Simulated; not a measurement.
# P₂W: an internal coordinate against the cell

A grid of calculations on P₂W (Cmc2_1, No. 36; 6 atoms in the cell), to see where the energy is lowest and how it rises around there.

Computed with an electronic-structure code (DFT PBE, scalar-relativistic, plane waves, PAW, unless a step's input says otherwise).

72 further runs of the same task are left out: 72 set aside as unsound or not needed.

## Step 1: Starting point

It takes space group Cmc2_1 (No. 36, orthorhombic). Conventional cell: a = 3.165 Å, b = 11.160 Å, c = 4.973 Å, α = 90.00°, β = 90.00°, γ = 90.00°. P (site symmetry m) is surrounded by 1 P at 2.15 Å and 4 W at 2.48 to 2.49 Å. Around P (site symmetry m) lie 1 P at 2.15 Å and 3 W at 2.49 Å. Around W (site symmetry m) lie 7 P at 2.48 to 2.49 Å.

As a file:

```xyz
6
Lattice="1.5824 -5.5800 0.0000 1.5824 5.5800 0.0000 0.0000 0.0000 4.9732" Properties=species:S:1:pos:R:3 pbc="T T T"
P     1.5824   -0.7823    1.9062
P     1.5824    0.7823    4.3928
P     1.5824   -2.2543    3.4797
P     1.5824    2.2543    0.9931
W     1.5824   -4.5405    2.4866
W     1.5824    4.5405    0.0000
```

Source of the structure: the Crystallography Open Database.

## Step 2: Quick check of gap, pressure and forces

Contents of input.yaml:

```yaml
crystal:
  lattice:
    - [1.58245, -5.57995, 0.0]
    - [1.58245, 5.57995, 0.0]
    - [0.0, 0.0, 4.9732]
  atoms:
    - { symbol: P, position: [0.5701, 0.4299, 0.3833] }
    - { symbol: P, position: [0.4299, 0.5701, 0.8833] }
    - { symbol: P, position: [0.702, 0.298, 0.6997] }
    - { symbol: P, position: [0.298, 0.702, 0.1997] }
    - { symbol: W, position: [0.90686, 0.09314, 0.5] }
    - { symbol: W, position: [0.09314, 0.90686, 0.0] }
basis:
  ecutwfc: 420
kpoints:
  mp_grid: { grid: [6, 6, 4] }
hamiltonian:
  xc: pbe
scf:
  occupations: { method: gaussian, width: 0.1 }
output:
  forces: true
  stress: true
  eigenvalues: true
```

Launch:

```console
dft run input.yaml --threads 4 --pin off --max-ram 8192MiB --backend cpu --events-out ev --progress --plain --runs-dir out
```

Standard output (excerpt; [...] marks lines left out):

```text
Warning: RAYON_NUM_THREADS=4 ignored (pool sized by the plan → 4); use --threads N
[...]
Pseudopotentials: kind: paw
Pseudopotential: P, paw, valence charge 5, recommended cutoff 420 eV (normal), P.paw
Pseudopotential: W, paw, valence charge 14, recommended cutoff 420 eV (normal), W.paw
Functional definition: PBE
[...]
Crystal: 6 atoms, lattice volume = 87.827 Å³
Basis set: ecut = 420 eV, 1735 PW (Γ), exchange–correlation on 80×80×72 points (8 copies of the dense FFT grid, shifted against one another)
Bands: 30, of which v1, the nominal top of the filled ones, is band 24 counted from 1 (23 counted from 0)
Symmetry: 4 space group operations
Space group: Cmc21 (ITA 36), of the structure as read, at distance tolerance 4.4e-5 Å
[...]
SCF converged after 6 iterations
Free energy (F): -23794.745677 eV
[...]
E sigma→0 (E₀):  -23794.742332 eV
Entropy (-TS):   -0.006692 eV (-1.115 meV/atom)
Fermi energy:    15.549958 eV
[...]
--- Forces (eV/Å), atoms counted from 1 ---
  atom   1  P     -0.00000000     0.02725166    -0.04140431
  atom   2  P      0.00000000    -0.02725166    -0.04140431
  atom   3  P     -0.00000000    -0.11569201     0.04762027
  atom   4  P      0.00000000     0.11569201     0.04762027
  atom   5  W      0.00000000    -0.04274608    -0.00620717
  atom   6  W     -0.00000000     0.04274608    -0.00620717
[...]
--- Stress (GPa, compression-positive) ---
        4.022862       0.000000       0.000000
        0.000000       3.575936       0.000000
        0.000000       0.000000       3.491511
  P = ⅓ Tr σ = 3.6968 GPa (36.968 kbar)
--- Band table (eV; the first three rows and the last of 39) ---
[...]
```

Wall time 2.5 s (4 threads of Arm Neoverse V2, shared host); peak memory 0.39 GiB.

Read-out: pressure 3.7 GPa, largest force 0.13 eV/Å, gap on this mesh none (metal). The gap decides the next run's mesh: 12×12×8 points.

## Step 3: Full relaxation

input.yaml, as its differences from that of step 2:

```diff
@@ -15,3 +15,3 @@
 kpoints:
-  mp_grid: { grid: [6, 6, 4] }
+  mp_grid: { grid: [12, 12, 8] }
 hamiltonian:
@@ -24 +24,6 @@
   eigenvalues: true
+relax:
+  adjacent_minimum: "off"
+  f_tol: 0.005
+  max_steps: 80
+  cell: { stress_tol: 0.05 }
```

Launch:

```console
dft run input.yaml --threads 4 --pin off --max-ram 8192MiB --backend cpu --events-out ev --progress --plain --runs-dir out
```

Standard output:

```text
Warning: RAYON_NUM_THREADS=4 ignored (pool sized by the plan → 4); use --threads N
Engine: dft, aarch64-unknown-linux-gnu
[... 4 set-up lines as earlier in the session ...]
  parameter kappa = 0.804
  parameter beta = 0.06672455060314922
  exchange = pbe_x(kappa = kappa, mu = beta*pi^2/3)
  correlation = pbe_c(beta = beta)
Crystal: 6 atoms, lattice volume = 87.827 Å³
Basis set: ecut = 420 eV, 1735 PW (Γ), exchange–correlation on 80×80×72 points (8 copies of the dense FFT grid, shifted against one another)
Bands: 30, of which v1, the nominal top of the filled ones, is band 24 counted from 1 (23 counted from 0)
[... 2 set-up lines as earlier in the session ...]
k-points: 215 of 1152 (time reversal used)
Non-local potential: P, projectors of the file, l = 0: 2, l = 1: 2, l = 2: 2
Non-local potential: W, projectors of the file, l = 0: 3, l = 1: 2, l = 2: 2, l = 3: 1
PAW form: soft (Blöchl's): semilocal exchange-correlation on the pseudo side does not see the compensation charge
PAW one-centre angular grid: P, 110 points (default); XC on 64 Gauss nodes
PAW one-centre angular grid: W, 590 points (default); XC on 64 Gauss nodes
Initial density: superposition of atomic densities (neutral atoms: chi_scale 0, normalization atom), corrected by the library's trained network
Initial wavefunctions: pseudopotential atomic-orbital guess
Functional: x = pbe(κ = 0.804, μ = 0.2195149727645171), c = pbe(β = 0.06672455060314922)
SCF iter   1: F=—  HF=-23794.765230 eV  |F-HF|=—  |Δ(HF+E_count)|=         —  Δρ=6.61e-3  dr2=2.84e-2  ethr=1.77e-3  ⟨swp⟩=6.0  Hψ=31254  notcnv=0
preconditioner: auto → Kerker (q_TF=auto, 2.467 Å⁻¹)  [metal: Δε(μ)=0.008 eV  Ē_g=8.005 eV  σ=0.100 eV  W_gap=0.05  n_scr=22 (ndim 8)  ℏωp=22.4 eV  f_vac=0.000  D(μ)=1.09/eV (n_scr^D=4)]
SCF iter   2: F=—  HF=-23794.764109 eV  |F-HF|=—  |Δ(HF+E_count)|=   1.12e-3  Δρ=3.49e-3  dr2=6.32e-3  ethr=5.91e-5  ⟨swp⟩=1.9  Hψ=8611  notcnv=0
SCF iter   3: F=—  HF=-23794.764753 eV  |F-HF|=—  |Δ(HF+E_count)|=   6.44e-4  Δρ=8.83e-4  dr2=5.82e-4  ethr=1.32e-5  ⟨swp⟩=2.5  Hψ=9613  notcnv=0
SCF iter   4: F=—  HF=-23794.764749 eV  |F-HF|=—  |Δ(HF+E_count)|=   4.47e-6  Δρ=1.66e-4  dr2=2.62e-5  ethr=1.21e-6  ⟨swp⟩=2.1  Hψ=8672  notcnv=0
SCF iter   5: F=—  HF=-23794.764748 eV  |F-HF|=—  |Δ(HF+E_count)|=   1.09e-6  Δρ=3.86e-5  dr2=1.43e-6  ethr=5.47e-8  ⟨swp⟩=2.4  Hψ=9642  notcnv=0
SCF iter   6: F=-23794.764748 eV  HF=-23794.764748 eV  |F-HF|=1.36e-9  |Δ(HF+E_count)|=   1.30e-7  Δρ=7.53e-6  dr2=5.48e-8  ethr=2.08e-10  ⟨swp⟩=8.2  Hψ=33594  notcnv=0
SCF 1 converged in 6 iterations: F = -23794.764748 eV  dr2 = 5.48e-8
relax step   1: F+E_penalty+E_count = -23794.76474782 eV  Δ(F+E_penalty+E_count) = +0.000e0 eV  max|allowed force component| = 1.068e-1 eV/Å  Δτ_max = 0.0000 Å  P = +3.652 GPa  Ω = 87.827 Å³  (6 SCF iters, dr2 threshold 1.00e-7 eV, accepted)
Crystal: 6 atoms, lattice volume = 90.142 Å³
Basis set: ecut = 420 eV, 1759 PW (Γ), exchange–correlation on 80×80×72 points (8 copies of the dense FFT grid, shifted against one another)
Initial density: handed on by an earlier stage of this run
Initial wavefunctions: those handed on with the density
iter 1 solved again at ethr=2.11e-5 eV; its pass at ethr=3.10e-3 eV (dr2=1.01e-2 eV) is discarded
SCF iter   1: F=—  HF=-23794.777903 eV  |F-HF|=—  |Δ(HF+E_count)|=         —  Δρ=2.43e-3  dr2=9.40e-3  ethr=2.11e-5  ⟨swp⟩=1.3  Hψ=32783  notcnv=0
preconditioner: auto → Kerker (q_TF=auto, 2.456 Å⁻¹)  [metal: Δε(μ)=0.025 eV  Ē_g=7.863 eV  σ=0.100 eV  W_gap=0.14  n_scr=22 (ndim 8)  ℏωp=22.1 eV  f_vac=0.000  D(μ)=1.02/eV (n_scr^D=4)]
SCF iter   2: F=—  HF=-23794.776423 eV  |F-HF|=—  |Δ(HF+E_count)|=   1.48e-3  Δρ=1.27e-3  dr2=2.05e-3  ethr=1.96e-5  ⟨swp⟩=1.6  Hψ=7180  notcnv=0
SCF iter   3: F=—  HF=-23794.775989 eV  |F-HF|=—  |Δ(HF+E_count)|=   4.34e-4  Δρ=4.21e-4  dr2=3.01e-4  ethr=4.28e-6  ⟨swp⟩=2.1  Hψ=9727  notcnv=0
SCF iter   4: F=—  HF=-23794.775946 eV  |F-HF|=—  |Δ(HF+E_count)|=   4.26e-5  Δρ=1.08e-4  dr2=1.18e-5  ethr=6.28e-7  ⟨swp⟩=2.4  Hψ=9384  notcnv=0
SCF iter   5: F=—  HF=-23794.775948 eV  |F-HF|=—  |Δ(HF+E_count)|=   1.86e-6  Δρ=2.12e-5  dr2=6.57e-7  ethr=2.47e-8  ⟨swp⟩=2.3  Hψ=9537  notcnv=0
SCF iter   6: F=-23794.775948 eV  HF=-23794.775948 eV  |F-HF|=2.31e-9  |Δ(HF+E_count)|=   6.21e-8  Δρ=3.56e-6  dr2=1.38e-8  ethr=1.25e-9  ⟨swp⟩=5.5  Hψ=26000  notcnv=0
SCF 2 converged in 6 iterations: F = -23794.775948 eV  dr2 = 1.38e-8
relax step   2: F+E_penalty+E_count = -23794.77594834 eV  Δ(F+E_penalty+E_count) = -1.120e-2 eV  max|allowed force component| = 1.204e-1 eV/Å  Δτ_max = 0.0133 Å  P = -1.233 GPa  Ω = 90.142 Å³  energy of the carried Pulay correction = -6.652e-4 eV  (6 SCF iters, dr2 threshold 6.00e-7 eV, accepted)
Crystal: 6 atoms, lattice volume = 89.451 Å³
Basis set: ecut = 420 eV, 1751 PW (Γ), exchange–correlation on 80×80×72 points (8 copies of the dense FFT grid, shifted against one another)
iter 1 solved again at ethr=4.28e-6 eV; its pass at ethr=3.10e-3 eV (dr2=2.05e-3 eV) is discarded
SCF iter   1: F=—  HF=-23794.782456 eV  |F-HF|=—  |Δ(HF+E_count)|=         —  Δρ=1.27e-3  dr2=2.15e-3  ethr=4.28e-6  ⟨swp⟩=2.2  Hψ=32908  notcnv=0
preconditioner: auto → Kerker (q_TF=auto, 2.459 Å⁻¹)  [metal: Δε(μ)=0.025 eV  Ē_g=7.895 eV  σ=0.100 eV  W_gap=0.14  n_scr=22 (ndim 8)  ℏωp=22.2 eV  f_vac=0.000  D(μ)=1.02/eV (n_scr^D=4)]
SCF iter   2: F=—  HF=-23794.782114 eV  |F-HF|=—  |Δ(HF+E_count)|=   3.43e-4  Δρ=6.72e-4  dr2=4.47e-4  ethr=4.28e-6  ⟨swp⟩=2.2  Hψ=8439  notcnv=0
SCF iter   3: F=—  HF=-23794.782016 eV  |F-HF|=—  |Δ(HF+E_count)|=   9.82e-5  Δρ=1.92e-4  dr2=4.97e-5  ethr=9.31e-7  ⟨swp⟩=2.1  Hψ=9489  notcnv=0
SCF iter   4: F=—  HF=-23794.782007 eV  |F-HF|=—  |Δ(HF+E_count)|=   8.13e-6  Δρ=4.25e-5  dr2=1.84e-6  ethr=1.04e-7  ⟨swp⟩=2.4  Hψ=9178  notcnv=0
SCF iter   5: F=-23794.782008 eV  HF=-23794.782008 eV  |F-HF|=3.78e-8  |Δ(HF+E_count)|=   1.82e-7  Δρ=8.89e-6  dr2=1.19e-7  ethr=1.25e-9  ⟨swp⟩=6.1  Hψ=27066  notcnv=0
SCF 3 converged in 5 iterations: F = -23794.782008 eV  dr2 = 1.19e-7
relax step   3: F+E_penalty+E_count = -23794.78200760 eV  Δ(F+E_penalty+E_count) = -6.059e-3 eV  max|allowed force component| = 5.862e-2 eV/Å  Δτ_max = 0.0104 Å  P = -0.085 GPa  Ω = 89.451 Å³  energy of the carried Pulay correction = -4.683e-4 eV  (5 SCF iters, dr2 threshold 6.00e-7 eV, accepted)
Crystal: 6 atoms, lattice volume = 89.392 Å³
iter 1 solved again at ethr=3.35e-8 eV; its pass at ethr=3.10e-3 eV (dr2=1.61e-5 eV) is discarded
SCF iter   1: F=—  HF=-23794.782288 eV  |F-HF|=—  |Δ(HF+E_count)|=         —  Δρ=1.56e-4  dr2=1.66e-5  ethr=3.35e-8  ⟨swp⟩=3.0  Hψ=33967  notcnv=0
preconditioner: auto → Kerker (q_TF=auto, 2.460 Å⁻¹)  [metal: Δε(μ)=0.022 eV  Ē_g=7.903 eV  σ=0.100 eV  W_gap=0.13  n_scr=22 (ndim 8)  ℏωp=22.2 eV  f_vac=0.000  D(μ)=1.03/eV (n_scr^D=4)]
SCF iter   2: F=—  HF=-23794.782287 eV  |F-HF|=—  |Δ(HF+E_count)|=   1.59e-6  Δρ=8.83e-5  dr2=4.55e-6  ethr=3.35e-8  ⟨swp⟩=1.0  Hψ=6450  notcnv=0
SCF iter   3: F=—  HF=-23794.782286 eV  |F-HF|=—  |Δ(HF+E_count)|=   4.24e-7  Δρ=1.80e-5  dr2=4.45e-7  ethr=9.48e-9  ⟨swp⟩=2.1  Hψ=9862  notcnv=0
SCF iter   4: F=-23794.782286 eV  HF=-23794.782286 eV  |F-HF|=6.77e-9  |Δ(HF+E_count)|=   5.40e-8  Δρ=4.68e-6  dr2=2.47e-8  ethr=4.47e-10  ⟨swp⟩=4.5  Hψ=22026  notcnv=0
SCF 4 converged in 4 iterations: F = -23794.782286 eV  dr2 = 2.47e-8
relax step   4: F+E_penalty+E_count = -23794.78228628 eV  Δ(F+E_penalty+E_count) = -2.787e-4 eV  max|allowed force component| = 1.894e-2 eV/Å  Δτ_max = 0.0019 Å  P = +0.069 GPa  Ω = 89.392 Å³  energy of the carried Pulay correction = -4.517e-4 eV  (4 SCF iters, dr2 threshold 2.15e-7 eV, accepted)
Crystal: 6 atoms, lattice volume = 89.425 Å³
iter 1 solved again at ethr=1.87e-8 eV; its pass at ethr=3.10e-3 eV (dr2=8.98e-6 eV) is discarded
SCF iter   1: F=—  HF=-23794.782327 eV  |F-HF|=—  |Δ(HF+E_count)|=         —  Δρ=1.07e-4  dr2=1.09e-5  ethr=1.87e-8  ⟨swp⟩=2.9  Hψ=32322  notcnv=0
preconditioner: auto → Kerker (q_TF=auto, 2.460 Å⁻¹)  [metal: Δε(μ)=0.023 eV  Ē_g=7.900 eV  σ=0.100 eV  W_gap=0.13  n_scr=22 (ndim 8)  ℏωp=22.2 eV  f_vac=0.000  D(μ)=1.03/eV (n_scr^D=4)]
SCF iter   2: F=—  HF=-23794.782326 eV  |F-HF|=—  |Δ(HF+E_count)|=   1.84e-6  Δρ=5.80e-5  dr2=2.47e-6  ethr=1.87e-8  ⟨swp⟩=2.5  Hψ=9245  notcnv=0
SCF iter   3: F=—  HF=-23794.782325 eV  |F-HF|=—  |Δ(HF+E_count)|=   5.81e-7  Δρ=1.40e-5  dr2=1.82e-7  ethr=5.14e-9  ⟨swp⟩=2.5  Hψ=9614  notcnv=0
SCF iter   4: F=-23794.782325 eV  HF=-23794.782325 eV  |F-HF|=9.90e-10  |Δ(HF+E_count)|=   3.49e-8  Δρ=2.42e-6  dr2=5.88e-9  ethr=9.13e-11  ⟨swp⟩=5.0  Hψ=22518  notcnv=0
SCF 5 converged in 4 iterations: F = -23794.782325 eV  dr2 = 5.88e-9
relax step   5: F+E_penalty+E_count = -23794.78232499 eV  Δ(F+E_penalty+E_count) = -3.872e-5 eV  max|allowed force component| = 2.167e-3 eV/Å  Δτ_max = 0.0011 Å  P = +0.002 GPa  Ω = 89.425 Å³  energy of the carried Pulay correction = -4.610e-4 eV  (4 SCF iters, dr2 threshold 4.38e-8 eV, accepted)
Initial wavefunctions: pseudopotential atomic-orbital guess (no wavefunctions were taken with the density)
iter 1 solved again at ethr=1.16e-7 eV; its pass at ethr=3.10e-3 eV (dr2=5.57e-5 eV) is discarded
SCF iter   1: F=—  HF=-23794.782788 eV  |F-HF|=—  |Δ(HF+E_count)|=         —  Δρ=8.37e-5  dr2=2.46e-7  ethr=1.16e-7  ⟨swp⟩=3.1  Hψ=48109  notcnv=0
SCF iter   2: F=—  HF=-23794.782804 eV  |F-HF|=—  |Δ(HF+E_count)|=   1.61e-5  Δρ=4.29e-5  dr2=6.92e-8  ethr=5.12e-10  ⟨swp⟩=2.0  Hψ=9904  notcnv=0
SCF iter   3: F=—  HF=-23794.782810 eV  |F-HF|=—  |Δ(HF+E_count)|=   5.21e-6  Δρ=1.17e-6  dr2=5.12e-10  ethr=1.44e-10  ⟨swp⟩=2.8  Hψ=12048  notcnv=0
SCF iter   4: F=—  HF=-23794.782810 eV  |F-HF|=—  |Δ(HF+E_count)|=   1.52e-9  Δρ=3.02e-7  dr2=1.88e-10  ethr=1.00e-12  ⟨swp⟩=6.7  Hψ=30383  notcnv=0
SCF iter   5: F=-23794.782810 eV  HF=-23794.782810 eV  |F-HF|=1.09e-11  |Δ(HF+E_count)|=  3.64e-12  Δρ=1.18e-7  dr2=1.47e-11  ethr=1.00e-12  ⟨swp⟩=3.2  Hψ=22443  notcnv=0
SCF 6 converged in 5 iterations: F = -23794.782810 eV  dr2 = 1.47e-11
relax step   6: F+E_penalty+E_count = -23794.78280952 eV  Δ(F+E_penalty+E_count) = -4.845e-4 eV  max|allowed force component| = 2.151e-3 eV/Å  Δτ_max = 0.0000 Å  P = +0.007 GPa  Ω = 89.425 Å³  stress off target by 1.32e-2 GPa  SCF on the basis re-selected at this cell (its energy is not comparable with the rows above)  (5 SCF iters)
basis re-selected at this cell: Δ(F+E_penalty+E_count) = -4.845e-4 eV, ΔP = +0.005 GPa vs the last step (what re-selecting the basis moved, of the pressure what is left beyond the Pulay correction that the steps carried, after the strain that the cell walked since its last selection, with what the two solves' SCF thresholds leave and, on support functions, any second-order correction that the steps lacked; it is no measure of the basis error at this ecutwfc). This SCF's stress stands 1.32e-2 GPa from its target on what of the cell is left free (relax.cell.stress_tol is 5.00e-2 GPa) and its largest allowed force component is 2.15e-3 eV/Å (relax.f_tol is 5.00e-3 eV/Å): within both
SCF converged after 5 iterations
Free energy (F): -23794.782810 eV
Harris-Foulkes:  -23794.782810 eV  (|F-HF|=1.09e-11)
Internal energy: -23794.777666 eV  (E = F + TS)
E sigma→0 (E₀):  -23794.780238 eV
Entropy (-TS):   -0.005144 eV (-0.857 meV/atom)
Fermi energy:    15.180121 eV
--- Per-component energies (eV) ---
  E_band       = -211.589949
  E_kinetic    = 1194.625403
  E_local      = -2132.616234  (includes V_loc(G=0)·N_el)
  E_nonlocal   = 134.726534
  E_hartree    = 800.575258
  E_xc         = -785.435482
  E_vxc        = -728.360133  (∫ρ·V_xc dr)
  E_paw        = -19402.809215  (= ΣΔE_a)
  E_vpaw       = -281.115973  (= ΣTr[D̂ρ^β])
  E_aug_tail   = -0.000096  (compensation charges beyond the density's cutoff)
  E_ewald      = -3603.843833
  E_smearing   = -0.005144  (= −TS)
  E_closure    = 0.000000  (closes the sum)
  Σ components = -23794.782810   (vs F -23794.782810, Δ=0.00e0)
--- Forces (eV/Å), atoms counted from 1 ---
  atom   1  P      0.00000000    -0.00125812     0.00189754
  atom   2  P      0.00000000     0.00125812     0.00189754
  atom   3  P      0.00000000     0.00070301     0.00025296
  atom   4  P      0.00000000    -0.00070301     0.00025296
  atom   5  W      0.00000000     0.00000818    -0.00215065
  atom   6  W      0.00000000    -0.00000818    -0.00215065
  max |Σ_I F_I| component: 3.13e-7 eV/Å
--- Stress (GPa, compression-positive) ---
        0.013215      -0.000000      -0.000000
       -0.000000       0.008816       0.000000
       -0.000000       0.000000      -0.001178
  P = ⅓ Tr σ = 0.0070 GPa (0.070 kbar)
--- Band table (eV; the first three rows and the last of 215) ---
  k-point 0: bands = ["-58.9093", "-58.9034", "-23.2648", "-23.2481", "-23.2225", "-23.1778", "-23.1191", "-23.1070", "-0.0213", "2.7032", "4.8292", "5.5032", "7.7524", "8.6928", "9.7586", "10.3955", "11.0997", "12.5418", "12.6197", "12.6335", "13.0128", "13.6179", "14.0073", "14.2173", "15.4202", "16.4266", "16.4452", "17.0880", "17.9027", "19.1829"]
  k-point 1: bands = ["-58.9091", "-58.9037", "-23.2641", "-23.2488", "-23.2218", "-23.1811", "-23.1173", "-23.1066", "0.0718", "2.6527", "4.8484", "5.1887", "8.0583", "8.6946", "9.1084", "10.9485", "11.3123", "12.2818", "12.4624", "12.7004", "13.3719", "13.6408", "13.9760", "14.4162", "15.4982", "16.4486", "16.4896", "17.2495", "17.8138", "19.0189"]
  k-point 2: bands = ["-58.9084", "-58.9043", "-23.2623", "-23.2506", "-23.2196", "-23.1892", "-23.1131", "-23.1057", "0.3455", "2.4224", "4.7795", "4.8871", "7.9129", "8.3049", "9.4607", "11.4477", "11.7305", "11.9909", "12.1697", "12.8251", "13.7122", "13.9438", "13.9534", "14.7896", "15.6912", "16.3937", "16.6536", "17.5837", "17.6579", "18.8488"]
  k-point 214: bands = ["-58.9064", "-58.9064", "-23.2564", "-23.2564", "-23.2120", "-23.2120", "-23.1026", "-23.1026", "1.8995", "1.8995", "3.3553", "3.3553", "9.4982", "9.4982", "10.7420", "10.7420", "12.0485", "12.0485", "12.1182", "12.1182", "13.4118", "13.4118", "14.0033", "14.0033", "16.1305", "16.1305", "17.8364", "17.8364", "18.1131", "18.1131"]
--- Relaxed structure (5 steps of the walk, 5 accepted, 1 SCFs on fresh bases) ---
  F+E_penalty+E_count = -23794.78280952 eV   max|allowed force component| = 2.151e-3 eV/Å   (the final SCF, on the basis selected at the relaxed cell)
  cell:  # Å, volume = 89.4250 Å³
    - [1.5933669832024584, -5.606548854645995, 3.511242895864479e-18]
    - [1.5933669832024584, 5.606548854645995, 3.511242895864482e-18]
    - [1.103485934450582e-17, 1.151455436060235e-33, 5.00515307758423]
  atoms:
    - { symbol: P, position: [0.5696145756372455, 0.4303854243627548, 0.3828106232616212] }
    - { symbol: P, position: [0.4303854243627548, 0.5696145756372455, 0.8828106232616211] }
    - { symbol: P, position: [0.7017865952414848, 0.29821340475851504, 0.7000215161685606] }
    - { symbol: P, position: [0.29821340475851504, 0.7017865952414848, 0.20002151616856068] }
    - { symbol: W, position: [0.9067326770486723, 0.09326732295132761, 0.500167860569818] }
    - { symbol: W, position: [0.09326732295132761, 0.9067326770486723, 0.0001678605698180588] }
```

Run time: 70 s. Hardware: 4 threads of Arm Neoverse V2, shared host; peak memory 0.74 GiB.

Step by step:

| step | energy from step 1 (eV/cell) | largest force component (eV/Å) | pressure (GPa) | volume (Å³) |
| --- | --- | --- | --- | --- |
| 1 | 0.0000 | 0.1068 | 3.65 | 87.83 |
| 2 | -0.0112 | 0.1204 | -1.23 | 90.14 |
| 3 | -0.0173 | 0.0586 | -0.09 | 89.45 |
| 4 | -0.0175 | 0.0189 | 0.07 | 89.39 |
| 5 | -0.0176 | 0.0022 | 0.00 | 89.42 |
| 6 | -0.0181 | 0.0022 | 0.01 | 89.42 |

Step 1 is the start. Step 6 repeats the geometry before it on a plane-wave basis chosen anew for that cell, so its energy need not be comparable with the rows above.

Lengths and angles in the start's conventional setting:

|  | before | after | change |
| --- | --- | --- | --- |
| a (Å) | 3.165 | 3.187 | +0.7 % |
| b (Å) | 11.160 | 11.213 | +0.5 % |
| c (Å) | 4.973 | 5.005 | +0.6 % |
| volume (Å³/atom) | 14.64 | 14.90 | +1.8 % |
| shortest distance (Å) | 2.155 | 2.172 | +0.8 % |
| space group (0.01 Å) | Cmc2_1 | Cmc2_1 | same |

The run keeps the 4 symmetry operations of the start, so it could not have lowered the symmetry.

## Step 4: Reference run

Contents of input.yaml:

```yaml
crystal:
  lattice:
    - [1.5933669832, -5.6065488546, 0.0]
    - [1.5933669832, 5.6065488546, 0.0]
    - [0.0, 0.0, 5.0051530776]
  atoms:
    - { symbol: P, position: [0.5696145756, 0.4303854244, 0.3828106233] }
    - { symbol: P, position: [0.4303854244, 0.5696145756, 0.8828106233] }
    - { symbol: P, position: [0.7017865952, 0.2982134048, 0.7000215162] }
    - { symbol: P, position: [0.2982134048, 0.7017865952, 0.2000215162] }
    - { symbol: W, position: [0.906732677, 0.093267323, 0.5001678606] }
    - { symbol: W, position: [0.093267323, 0.906732677, 0.0001678606] }
basis:
  ecutwfc: 420
kpoints:
  mp_grid: { grid: [6, 6, 4] }
hamiltonian:
  xc: pbe
scf:
  occupations: { method: gaussian, width: 0.15 }
output:
  forces: true
  stress: true
  eigenvalues: true
```

Launch:

```console
dft run input.yaml --threads 4 --pin off --max-ram 8192MiB --backend cpu --events-out ev --progress --plain --runs-dir out
```

Standard output (excerpt; [...] marks lines left out):

```text
Warning: RAYON_NUM_THREADS=4 ignored (pool sized by the plan → 4); use --threads N
[...]
[... 4 set-up lines as earlier in the session ...]
[...]
Crystal: 6 atoms, lattice volume = 89.425 Å³
[...]
  atom   3  P     -0.00000000    -0.01318292    -0.00142068
  atom   4  P      0.00000000     0.01318292    -0.00142068
  atom   5  W      0.00000000    -0.03394344    -0.00658386
  atom   6  W     -0.00000000     0.03394344    -0.00658386
[...]
--- Stress (GPa, compression-positive) ---
        0.420072       0.000000      -0.000000
        0.000000       0.005268       0.000000
       -0.000000       0.000000      -0.250274
  P = ⅓ Tr σ = 0.0584 GPa (0.584 kbar)
--- Band table (eV; the first three rows and the last of 39) ---
[...]
```

It took 2.1 s on 4 threads of Arm Neoverse V2, shared host; peak memory 0.39 GiB.

## Step 5: Plan of the scan

Atoms count from 1 in the order of the input.

The energy is mapped over a free internal coordinate and the cell.

The axes are (1) shift of W5 along [0 0 1], its symmetry partners moved as symmetry demands (measured in the relaxed cell): 11 values from −0.261 Å; (2) volume per atom at fixed shape: 11 values from 12.82 to 16.99 Å³.

Nothing else is relaxed (all other coordinates fixed). Energies count from the relaxed crystal. Points are written as (first, second).

Of the runs on the grid, 8 are shown in the steps below; the others differ only in the two coordinates.

[end of part 1 of 2]
